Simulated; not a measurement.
**NaBr (triplet): one geometry, many settings**

Aim: run NaBr (triplet) at one geometry under a spread of methods and options, and see what each costs and gives.

Program: an electronic-structure code, Gaussian basis. Level of theory: the settings change from run to run. These are calculated values, not measurements.

16 further runs of the same task are left out: 7 for a known fault of the program, 4 that didn't finish, 5 set aside as unsound or not needed.

## Step 1: The geometry

The geometry is a PBE0/def2-TZVP stationary point (not a proven minimum) of the parent state, kept for this charge and spin. No spin-orbit coupling is included. The filled d shell of Br may be among the frozen orbitals whatever the setting's name suggests; the logs give the count.

2 atoms, charge 0, spin multiplicity 3.

Atoms are counted from 1 here; the program's logs count them from 0.

Bond lengths: Br1–Na2 2.507 Å.

## Step 2: MP2 on ROHF/cc-pVDZ

The input, in.yaml:

```yaml
crystal:
  periodic: [false, false, false]
  atoms:
    - {symbol: Br, position_ang: [0.000000, 0.000000, 0.000000]}
    - {symbol: Na, position_ang: [0.000000, 0.000000, 2.506800]}
basis:
  gaussian: {orbitals: cc-pVDZ, fitting: {mean_field: def2-universal-jkfit}}
magnetization: {spin_polarized: false, initial_magnetization: 2}
correlation: {method: mp2, electrons: outside_noble_gas}
output: {forces: true}
```

Launch:

```
dft run in.yaml --threads 1 --pin off --events-out ev --progress --plain --max-ram 2393MiB
```

The program printed:

```text
Functional definition: HF
  name "HF"
  cite "Fock, Z. Phys. 61, 126 (1930) doi:10.1007/BF01340294"
  parent pbe
  exchange = exact_x
  correlation = 0
378 factors; integrals over basis functions are off by at most 2.0e-1 eV
mean field evaluation 1: about -74401.0282 eV, gradient 4.4e0 eV
mean field evaluation 2: about -74401.1850 eV, gradient 1.5e0 eV
mean field evaluation 4: about -74401.2000 eV, gradient 8.3e-2 eV
mean field evaluation 8: about -74401.2002 eV, gradient 3.2e-2 eV
mean field evaluation 16: about -74400.8559 eV, gradient 3.1e-1 eV
mean field evaluation 32: about -74401.2002 eV, gradient 9.3e-7 eV
mean field -74401.20016778 eV, -2734.1936752213 hartree, gradient 9.3e-7 eV, S^2 2.000000; 8 other end points of the search recorded, 0 dependent functions left out
19 core orbitals not correlated: weight in the atoms' cores, before any rotation towards them, 0.999 or more for the frozen orbitals, at most 0.001 for the correlated occupied ones
reference -74401.20016778 eV, -2734.1936752213 hartree; 5, 3 occupied and 21, 23 virtual orbitals, 378 factors
second order -2.65430764 eV of doubles, -0.06464970 eV of singles
the calculation of the forces begins
Total energy: -74403.91912512 eV, -2734.2935950603 hartree
Atom 0 at     0.000000     0.000000     0.000000 Å, force    -0.000000     0.000000    -1.892456 eV/Å
Atom 1 at     0.000000     0.000000     2.506800 Å, force     0.000000    -0.000000     1.892456 eV/Å
Dipole moment:     0.000000    -0.000000    -0.704264 e Å
```

Run time: 12 s. Hardware: 1 thread of Intel Xeon at 2.50GHz, shared host.

## Step 3: CISDTQ/STO-3G

The input, in.yaml:

```yaml
crystal:
  periodic: [false, false, false]
  atoms:
    - {symbol: Br, position_ang: [0.000000, 0.000000, 0.000000]}
    - {symbol: Na, position_ang: [0.000000, 0.000000, 2.506800]}
basis:
  gaussian: {orbitals: STO-3G}
magnetization: {spin_polarized: false, initial_magnetization: 2}
correlation: {active_space: {ras: {orbitals: [3, 2, 3], electrons: 8, max_holes: 4, max_particles: 4}, fixed_orbitals: true}}
```

Launched as before.

The program printed:

```text
Functional definition: HF
  name "HF"
  cite "Fock, Z. Phys. 61, 126 (1930) doi:10.1007/BF01340294"
  parent pbe
  exchange = exact_x
  correlation = 0
259 factors; integrals over basis functions are off by at most 5.5e-5 eV
mean field evaluation 1: about -73587.1378 eV, gradient 2.7e0 eV
mean field evaluation 2: about -73587.1461 eV, gradient 2.7e0 eV
mean field evaluation 4: about -73587.2208 eV, gradient 1.6e-1 eV
mean field evaluation 8: about -73587.2212 eV, gradient 2.0e-4 eV
mean field evaluation 16: about -73587.2212 eV, gradient 7.4e-7 eV
mean field evaluation 32: about -73587.0990 eV, gradient 7.1e-1 eV
mean field -73587.22116934 eV, -2704.2804987632 hartree, gradient 3.5e-6 eV, S^2 2.000000; 8 other end points of the search recorded, 0 dependent functions left out
reference -73587.22116934 eV, -2704.2804987632 hartree; 24, 22 occupied and 3, 5 virtual orbitals, 259 factors
state -73587.25092137 eV, -2704.2815921300 hartree
Total energy: -73587.25092137 eV, -2704.2815921300 hartree
```

Run time: 3.3 s. Hardware: 1 thread of Intel Xeon at 2.50GHz, shared host.

From the report: 1,084 determinants.

## Step 4: CASSCF(8,5)/6-31G

The input, in.yaml:

```yaml
crystal:
  periodic: [false, false, false]
  atoms:
    - {symbol: Br, position_ang: [0.000000, 0.000000, 0.000000]}
    - {symbol: Na, position_ang: [0.000000, 0.000000, 2.506800]}
basis:
  gaussian: {orbitals: 6-31G}
magnetization: {spin_polarized: false, initial_magnetization: 2}
correlation: {active_space: {window: {electrons: 8, orbitals: 5}}}
```

Launched as before.

The program printed:

```text
Functional definition: HF
  name "HF"
  cite "Fock, Z. Phys. 61, 126 (1930) doi:10.1007/BF01340294"
  parent pbe
  exchange = exact_x
  correlation = 0
394 factors; integrals over basis functions are off by at most 4.0e-4 eV
mean field evaluation 1: about -74391.7064 eV, gradient 4.5e0 eV
mean field evaluation 2: about -74391.7512 eV, gradient 4.5e0 eV
mean field evaluation 4: about -74391.9243 eV, gradient 4.9e-1 eV
mean field evaluation 8: about -74391.9295 eV, gradient 1.1e-1 eV
mean field evaluation 16: about -74391.5262 eV, gradient 3.9e0 eV
mean field evaluation 32: about -74391.5776 eV, gradient 5.0e-6 eV
mean field evaluation 64: about -74391.9251 eV, gradient 2.3e-1 eV
mean field -74391.92990080 eV, -2733.8529991931 hartree, gradient 6.3e-6 eV, S^2 2.000000; 9 other end points of the search recorded, 0 dependent functions left out
reference -74391.92990080 eV, -2733.8529991931 hartree; 24, 22 occupied and 18, 20 virtual orbitals, 394 factors
state -74391.92996374 eV, -2733.8530015064 hartree
Total energy: -74391.92996374 eV, -2733.8530015064 hartree
```

Run time: 17 s. Hardware: 1 thread of Intel Xeon at 2.50GHz, shared host.

From the report: 25 determinants; active occupations 2.00, 2.00, 2.00, 1.00, 1.00.

## Step 5: MRCISD+Q(6,6)/STO-3G

The input, in.yaml:

```yaml
crystal:
  periodic: [false, false, false]
  atoms:
    - {symbol: Br, position_ang: [0.000000, 0.000000, 0.000000]}
    - {symbol: Na, position_ang: [0.000000, 0.000000, 2.506800]}
basis:
  gaussian: {orbitals: STO-3G}
magnetization: {spin_polarized: false, initial_magnetization: 2}
correlation: {method: fic_mrcisd_q, electrons: all, active_space: {window: {electrons: 6, orbitals: 6}}}
scf: {lower_state_search: off}
```

Launched as before.

The program printed, shortened:

```text
Functional definition: HF
  name "HF"
  cite "Fock, Z. Phys. 61, 126 (1930) doi:10.1007/BF01340294"
  parent pbe
[...]
259 factors; integrals over basis functions are off by at most 5.5e-5 eV
[...]
mean field -73587.22116934 eV, -2704.2804987632 hartree, gradient 3.5e-6 eV, S^2 2.000000; 0 other end points of the search recorded, 0 dependent functions left out
reference -73587.22116934 eV, -2704.2804987632 hartree; 24, 22 occupied and 3, 5 virtual orbitals, 259 factors
state -73587.24645222 eV, -2704.2814278920 hartree
contracted CI cycle   1: correlation 0.00000000 eV, 0.0000000000 hartree, residual 1.15e1 eV
contracted CI cycle   2: correlation -1.09087829 eV, -0.0400890377 hartree, residual 1.66e0 eV
contracted CI cycle   3: correlation -1.13478550 eV, -0.0417025981 hartree, residual 1.82e-1 eV
contracted CI cycle   4: correlation -1.13519788 eV, -0.0417177527 hartree, residual 2.27e-2 eV
contracted CI cycle   5: correlation -1.13520225 eV, -0.0417179131 hartree, residual 3.88e-3 eV
contracted CI cycle   6: correlation -1.13520239 eV, -0.0417179183 hartree, residual 7.81e-4 eV
state -73587.24645222 eV, -2704.2814278920 hartree; corrected -73588.39409315 eV, -2704.3236029184 hartree
WARN: 1 active orbitals are nearly empty or full. The corrections depend on them more than the energy does, and are more stable in an active space without them
Total energy: -73588.39409315 eV, -2704.3236029184 hartree
Checks for a lower state left out: stability, starts, cluster_reference, orbital_swaps, neighbouring_geometries, increment
```

Run time: 5.5 s. Hardware: 1 thread of Intel Xeon at 2.50GHz, shared host.

From the report: 192 determinants; active occupations 2.00, 2.00, 1.00, 1.00, 0.00, 0.00. The report marks this result as in doubt.

## Step 6: CASSCF(4,8)/6-31G

The input, in.yaml:

```yaml
crystal:
  periodic: [false, false, false]
  atoms:
    - {symbol: Br, position_ang: [0.000000, 0.000000, 0.000000]}
    - {symbol: Na, position_ang: [0.000000, 0.000000, 2.506800]}
basis:
  gaussian: {orbitals: 6-31G}
magnetization: {spin_polarized: false, initial_magnetization: 2}
correlation: {active_space: {window: {electrons: 4, orbitals: 8}}}
scf: {lower_state_search: light}
```

Same command.

The program printed:

```text
Functional definition: HF
  name "HF"
  cite "Fock, Z. Phys. 61, 126 (1930) doi:10.1007/BF01340294"
  parent pbe
  exchange = exact_x
  correlation = 0
394 factors; integrals over basis functions are off by at most 4.0e-4 eV
mean field evaluation 1: about -74391.7064 eV, gradient 4.5e0 eV
mean field evaluation 2: about -74391.7512 eV, gradient 4.5e0 eV
mean field evaluation 4: about -74391.9243 eV, gradient 4.9e-1 eV
mean field evaluation 8: about -74391.9295 eV, gradient 1.1e-1 eV
mean field evaluation 16: about -74391.5262 eV, gradient 3.9e0 eV
mean field evaluation 32: about -74391.5776 eV, gradient 5.0e-6 eV
mean field evaluation 64: about -74391.9251 eV, gradient 2.3e-1 eV
mean field -74391.92990080 eV, -2733.8529991931 hartree, gradient 6.3e-6 eV, S^2 2.000000; 9 other end points of the search recorded, 0 dependent functions left out
reference -74391.92990080 eV, -2733.8529991931 hartree; 24, 22 occupied and 18, 20 virtual orbitals, 394 factors
state -74392.11956913 eV, -2733.8599693760 hartree
Total energy: -74392.11956913 eV, -2733.8599693760 hartree
```

Wall time 49 s (1 thread of Intel Xeon at 2.50GHz, shared host).

From the report: 784 determinants; active occupations 1.99, 1.00, 1.00, 0.00, 0.00, 0.00, 0.00, 0.00.

## Step 7: The runs in one table

Where basis and cores are those of an earlier UCCSDT(Q)/6-31G run (-74392.8348 eV), and the state is the same kind, the miss against it is given. † marks a result that the program doubts.

| level | correlated | functions | energy (eV) | from UCCSDT(Q) (meV) | time |
| --- | --- | --- | --- | --- | --- |
| MP2 on ROHF/cc-pVDZ | outside noble gas | 45 | -74403.9191 |  | 12 s |
| CISDTQ/STO-3G | outside noble gas | 27 | -73587.2509 |  | 3.3 s |
| CASSCF(8,5)/6-31G |  | 42 | -74391.9300 | 904.9 | 17 s |
| MRCISD+Q(6,6)/STO-3G † | all | 27 | -73588.3941 |  | 5.5 s |
| CASSCF(4,8)/6-31G |  | 42 | -74392.1196 | 715.3 | 49 s |

## Step 8: What came out

```
quantity                    value
    runs                        5
quickest     CISDTQ/STO-3G, 3.3 s
 slowest  CASSCF(4,8)/6-31G, 49 s
```

In words: Total energies in different bases, with other cores or another treatment of relativity can't be set against each other. CASSCF(4,8)/6-31G took 15 times as long as CISDTQ/STO-3G; the jobs differ in more than the method. Hartree-Fock, CASSCF and CASCI lack dynamic correlation by design.
